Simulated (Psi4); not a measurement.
# C6H5Cl (chlorobenzene): M06-2X/6-31G(d) (spherical functions)

What is the vertical singlet–triplet gap of C6H5Cl (chlorobenzene) at M06-2X/6-31G* (spherical functions)? 

The calculation is run with Psi4 1.11.

3 further runs of the same task are left out: 3 set aside as unsound or not needed.

**What was measured.**

NIST CCCBDB quotes, for the gas: dipole moment 1.69 D.

How close the calculation comes is told below.

**1. Starting point**

C6H5Cl: 12 atoms, total charge 0, spin state singlet. SMILES: `Clc1ccccc1`. Geometry: relaxed at PBE0-D4/def2-TZVP.

Bond lengths: Cl1–C2 1.729 Å, C2–C3 1.386 Å, C3–C4 1.386 Å, C4–C5 1.387 Å, C5–C6 1.387 Å, C2–C7 1.386 Å, C6–C7 1.386 Å, C3–H8 1.083 Å, C4–H9 1.084 Å, C5–H10 1.083 Å, C6–H11 1.084 Å, C7–H12 1.083 Å. Some angles: Cl1–C2–C3 119.4°, Cl1–C2–C7 119.4°, C3–C2–C7 121.2°, C2–C3–C4 119.1°, C3–C4–C5 120.5°, C4–C5–C6 119.7°, C5–C6–C7 120.5°, C2–C7–C6 119.1°, C2–C3–H8 119.8°, C4–C3–H8 121.1°.

**2. Energy and forces at M06-2X/6-31G(d) (spherical functions)**

Contents of c6h5cl.inp:

```
memory 1600 mb

molecule geom {
  Cl
  C 1 r2
  C 2 r3 1 a3
  C 3 r4 2 a4 1 d4
  C 4 r5 3 a5 2 d5
  C 5 r6 4 a6 3 d6
  C 2 r7 3 a7 4 d7
  H 3 r8 2 a8 7 d8
  H 4 r9 3 a9 8 d9
  H 5 r10 4 a10 9 d10
  H 6 r11 7 a11 2 d11
  H 7 r12 2 a12 3 d12

  r2 = 1.728689
  r3 = 1.385752
  a3 = 119.41848
  r4 = 1.386276
  a4 = 119.1012
  d4 = 179.99769
  r5 = 1.386903
  a5 = 120.45742
  d5 = -0.00192
  r6 = 1.386916
  a6 = 119.71986
  d6 = 0.00184
  r7 = 1.385755
  a7 = 121.16308
  d7 = 0.00067
  r8 = 1.082596
  a8 = 119.83911
  d8 = 179.99811
  r9 = 1.083861
  a9 = 119.36057
  d9 = 0.00137
  r10 = 1.08341
  a10 = 120.14105
  d10 = -0.00219
  r11 = 1.08385
  a11 = 119.36093
  d11 = -179.9971
  r12 = 1.082596
  a12 = 119.8373
  d12 = -179.99909
  units angstrom
  symmetry c1
}

set basis 6-31G*
set puream true
set e_convergence 1e-09
set d_convergence 1e-08
set scf_type pk
set dft_radial_points 99
set dft_spherical_points 590

gradient("m06-2x")
```

Started as:

```
$ psi4 -n 1 c6h5cl.inp c6h5cl.out
```

c6h5cl.out, shortened:

```text
[...]
  Running in c1 symmetry.
[...]
  Nuclear repulsion =  317.291792978567116
[...]
  Multiplicity = 1
[...]
  Nalpha       = 29
  Nbeta        = 29
[...]
    Number of basis functions: 112
[...]
   @RKS iter   1:  -691.51092285545656   -5.29032e-02   5.12131e-03 DIIS/ADIIS
[...]
   @RKS iter  12:  -691.70094337452417   -2.61480e-12   3.31413e-09 DIIS
[...]
    Orbital Energies [Eh]
    ---------------------
    Doubly Occupied:
       1A   -102.645474     2A    -10.608065     3A    -10.557966
       4A    -10.557948     5A    -10.556726     6A    -10.556655
       7A    -10.553207     8A     -9.809499     9A     -7.531287
      10A     -7.524721    11A     -7.524564    12A     -0.998841
      13A     -0.938022    14A     -0.855725    15A     -0.827003
      16A     -0.703245    17A     -0.681948    18A     -0.602256
      19A     -0.538814    20A     -0.535727    21A     -0.500183
      22A     -0.495837    23A     -0.469023    24A     -0.420597
      25A     -0.419937    26A     -0.398578    27A     -0.373220
      28A     -0.316235    29A     -0.296918
[...]
  @RKS Final Energy:  -691.70094337452417
   => Energetics <=
    Nuclear Repulsion Energy =            317.2917929785671163
    One-Electron Energy =               -1575.9222482348868652
    Two-Electron Energy =                 596.8772955508252380
    DFT Exchange-Correlation Energy =     -29.9477836690297501
    Empirical Dispersion Energy =           0.0000000000000000
    VV10 Nonlocal Energy =                  0.0000000000000000
    Total Energy =                       -691.7009433745241722
[...]
 Multipole Moments:
 ------------------------------------------------------------------------------------
     Multipole            Electronic (a.u.)      Nuclear  (a.u.)        Total (a.u.)
 ------------------------------------------------------------------------------------
 L = 1.  Multiply by 2.5417464519 to convert [e a0] to [Debye]
 Dipole X            :         -0.0001159            0.0001006           -0.0000153
 Dipole Y            :         -0.0000042            0.0000064            0.0000022
 Dipole Z            :         -7.9584375            8.6912460            0.7328085
 Magnitude           :                                                    0.7328085
[...]
  -Total Gradient:
     Atom            X                  Y                   Z
    ------   -----------------  -----------------  -----------------
       1        0.000002141162    -0.000000122420     0.008023470149
       2       -0.000004806439     0.000001159183    -0.001953376065
       3        0.000003950161     0.004022051518     0.002154213123
       4       -0.000002326390     0.004181613448    -0.002595850461
       5        0.000003285122    -0.000010248240    -0.004529535970
       6        0.000004218708    -0.004165913522    -0.002594324002
       7       -0.000000395216    -0.004022510491     0.002159317506
       8       -0.000001409155     0.001159406396     0.000797672973
       9        0.000000052743     0.000977180582    -0.000556354945
      10       -0.000001665917     0.000001820395    -0.001158011798
      11       -0.000002439820    -0.000983382074    -0.000560393555
      12       -0.000000520287    -0.001161049427     0.000795572103
[...]
```

Run time: 54 s. Hardware: 1 thread of Intel Xeon 6975P-C (Granite Rapids), shared host; peak memory 0.68 GiB.

**3. The triplet**

Contents of job.inp:

```
memory 1600 MB

molecule {
  0 3
  Cl    -0.18740414    -5.73274876    -0.53687119
  C     -0.08118263    -2.48194739    -0.23247411
  C     -1.65883939    -1.29918671     1.49078604
  C     -1.56329483     1.30827629     1.72475303
  C      0.08879823     2.71442150     0.25428155
  C      1.65521111     1.50146300    -1.46157088
  C      1.58020788    -1.10475279    -1.71594691
  H     -2.94132092    -2.41478653     2.62921375
  H     -2.79377110     2.24159313     3.07010575
  H      0.15541108     4.75177303     0.44504940
  H      2.95160103     2.58644925    -2.61795098
  H      2.79452699    -2.07053512    -3.04937546
  units bohr
  symmetry c1
  no_reorient
  no_com
}

set {
  reference uks
  puream true
  e_convergence 1e-09
  d_convergence 1e-08
  scf_type pk
  dft_radial_points 99
  dft_spherical_points 590
  maxiter 100
}

e, wfn = gradient("m06-2x/6-31G*", return_wfn=True)
oeprop(wfn, "QUADRUPOLE", "DIPOLE", "WIBERG_LOWDIN_INDICES")
```

Started as:

```
$ psi4 -i job.inp -o job.out -n 1
```

job.out, shortened:

```text
[...]
  Running in c1 symmetry.
[...]
  Nuclear repulsion =  317.291790612167006
[...]
  Multiplicity = 3
[...]
  Nalpha       = 30
  Nbeta        = 28
[...]
    Number of basis functions: 112
[...]
   @UKS iter   1:  -691.16900683340282    2.89013e-01   6.60733e-03 ADIIS/DIIS
[...]
   @UKS iter  21:  -691.50960263294860   -8.41283e-12   8.15355e-09 DIIS
[...]
   @S^2 Observed:                2.010771331E+00
[...]
  @UKS Final Energy:  -691.50960263294860
   => Energetics <=
    Nuclear Repulsion Energy =            317.2917906121670057
    One-Electron Energy =               -1575.3638856251382094
    Two-Electron Energy =                 596.5077121485097678
    DFT Exchange-Correlation Energy =     -29.9452197684872168
    Empirical Dispersion Energy =           0.0000000000000000
    VV10 Nonlocal Energy =                  0.0000000000000000
    Total Energy =                       -691.5096026329485994
[...]
  -Total Gradient:
     Atom            X                  Y                   Z
    ------   -----------------  -----------------  -----------------
       1       -0.000387451889    -0.011893082637    -0.001112431102
       2        0.000567253079     0.017386871943     0.001623727881
       3        0.026557654235     0.033940521660    -0.022204792126
       4        0.023737514440    -0.029547198357    -0.027413302613
       5       -0.000226698551    -0.006711589625    -0.000614738717
       6       -0.025752753734    -0.032519936263     0.021583887794
       7       -0.024437034958     0.030886449261     0.028281149167
       8       -0.000394991618     0.000356948673     0.000437798721
       9       -0.000650100530    -0.000160919053     0.000627369570
      10       -0.000067585516    -0.002073340489    -0.000196439777
      11        0.000635803598    -0.000088069332    -0.000647564179
      12        0.000417790477     0.000403347756    -0.000366480307
[...]
```

Wall time 2 min (1 thread of Intel Xeon 6975P-C (Granite Rapids), shared host); peak memory 0.67 GiB.

**4. Outcome**

At M06-2X/6-31G* (spherical functions):

| quantity | value |
| --- | --- |
| singlet: total energy | -691.70094 Eh |
| singlet: dipole moment | 1.86 D |
| singlet: HOMO energy | -8.08 eV |
| singlet: LUMO energy | 0.69 eV |
| singlet: HOMO–LUMO gap | 8.77 eV |
| singlet: largest force on an atom | 0.413 eV/Å |
| triplet: total energy | -691.50960 Eh |
| triplet: dipole moment | 0.87 D |
| triplet: HOMO energy (highest over α and β) | -2.84 eV |
| triplet: ⟨S²⟩ | 2.011 |
| triplet: largest force on an atom | 2.493 eV/Å |
| vertical energy of the triplet above the singlet | 5.207 eV |

At this shape the triplet lies 5.21 eV (502 kJ/mol) above the singlet. The largest force (singlet) is 0.41 eV/Å: the shape isn't a stationary point for this species at this level. At M06-2X/6-31G*: Experiment gives 1.69 D for the dipole moment (NIST CCCBDB), so the computed value is 0.17 D (10 %) too high.
